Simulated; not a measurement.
# TiCr2: a trial structure relaxed, part 4 of 4

Where does TiCr2 go from the start given, structure reported for this formula (P6_3/mmc, No. 194)?

DFT PBE, scalar-relativistic, plane waves, PAW. Earlier steps stand in the parts before.

**5. Changed: xc r2scan, ecutwfc left out**

input.yaml reads:

```yaml
crystal:
  lattice:
    - [4.8811005473, 0.0, 0.0]
    - [-2.4405502737, 4.2271570723, 0.0]
    - [0.0, 0.0, 7.8287607919]
  atoms:
    - { symbol: Ti, position: [0.3333333333, 0.6666666667, 0.0605937572] }
    - { symbol: Ti, position: [0.6666666667, 0.3333333333, 0.5605937572] }
    - { symbol: Ti, position: [0.3333333333, 0.6666666667, 0.4394062428] }
    - { symbol: Ti, position: [0.6666666667, 0.3333333333, 0.9394062428] }
    - { symbol: Cr, position: [0.8300091826, 0.6600183651, 0.25] }
    - { symbol: Cr, position: [0.1699908174, 0.8300091826, 0.75] }
    - { symbol: Cr, position: [0.3399816349, 0.1699908174, 0.25] }
    - { symbol: Cr, position: [0.1699908174, 0.3399816349, 0.75] }
    - { symbol: Cr, position: [0.8300091826, 0.1699908174, 0.25] }
    - { symbol: Cr, position: [0.6600183651, 0.8300091826, 0.75] }
    - { symbol: Cr, position: [0.0, 0.0, 0.0] }
    - { symbol: Cr, position: [0.0, 0.0, 0.5] }
kpoints:
  mp_grid: { grid: [12, 12, 6] }
hamiltonian:
  xc: r2scan
scf:
  occupations: { method: gaussian, width: 0.1 }
output:
  forces: true
  eigenvalues: true
  stress: true
```

The run is started by

```
> dft run input.yaml --threads 1 --pin off --max-ram 2560MiB --backend cpu --events-out ev --progress --plain --runs-dir out
```

Output, cut to the lines that bear on the results:

```text
Warning: RAYON_NUM_THREADS=1 ignored (pool sized by the plan → 1); use --threads N
[...]
Pseudopotentials: kind: paw
Pseudopotential: Ti, paw, valence charge 12, recommended cutoff 500 eV (meta_gga), Ti.paw
Pseudopotential: Cr, paw, valence charge 14, recommended cutoff 500 eV (meta_gga), Cr.paw
Functional definition: r2SCAN
[...]
Crystal: 12 atoms, lattice volume = 161.532 Å³
[...]
  atom   5  Cr    -0.00000000     0.02895208    -0.00000000
  atom   6  Cr    -0.02507323     0.01447604    -0.00000000
  atom   7  Cr    -0.02507323    -0.01447604     0.00000000
  atom   8  Cr     0.00000000    -0.02895208     0.00000000
[...]
--- Stress (GPa, compression-positive) ---
       -3.333350      -0.000000      -0.000000
        0.000000      -3.333350       0.000000
       -0.000000       0.000000      -3.219611
  P = ⅓ Tr σ = -3.2954 GPa (-32.954 kbar)
--- Band table (eV; the first three rows and the last of 76) ---
[...]
```

Run time: 38 s. Hardware: 1 thread of AMD EPYC 9B45 (Zen 5), shared host; peak memory 1.4 GiB.

```
    run     ending   energy change  pressure (GPa)  gap (eV)  force (eV/Å)  cycles     time
 step 4  converged               -             0.0      0.00          0.00       -  2.1 min
variant  converged  not comparable            -3.3      0.00          0.03       9     38 s
```

Total energies don't compare across a change of functional; the pressure goes from 0.0 to -3.3 GPa and the largest force goes from 0.00 to 0.03 eV/Å. The cutoff changed too.

**6. Results**

The summary covers parts 1 to 4. Changes of volume or cell count from the first structure of part 1.

Formation energies count from the elements, computed with the same settings in runs not shown here.

| quantity | value |
| --- | --- |
| cell | a = 4.881 Å, b = 4.881 Å, c = 7.829 Å, α = 90.00°, β = 90.00°, γ = 120.00° |
| space group | P6_3/mmc (No. 194) |
| volume | 13.46 Å³/atom |
| gap on the mesh | none (metal) |
| formation energy from the elements | -0.092 eV/atom |

What this shows: The space group stayed P6_3/mmc, and from the first guess the volume went from 14.05 to 13.46 Å³/atom. With -0.09 eV/atom it lies under the elements, which doesn't yet make it stable against other compounds of them. A spin-polarised run here lost its starting moments, which speaks against magnetism, though one start doesn't rule it out.
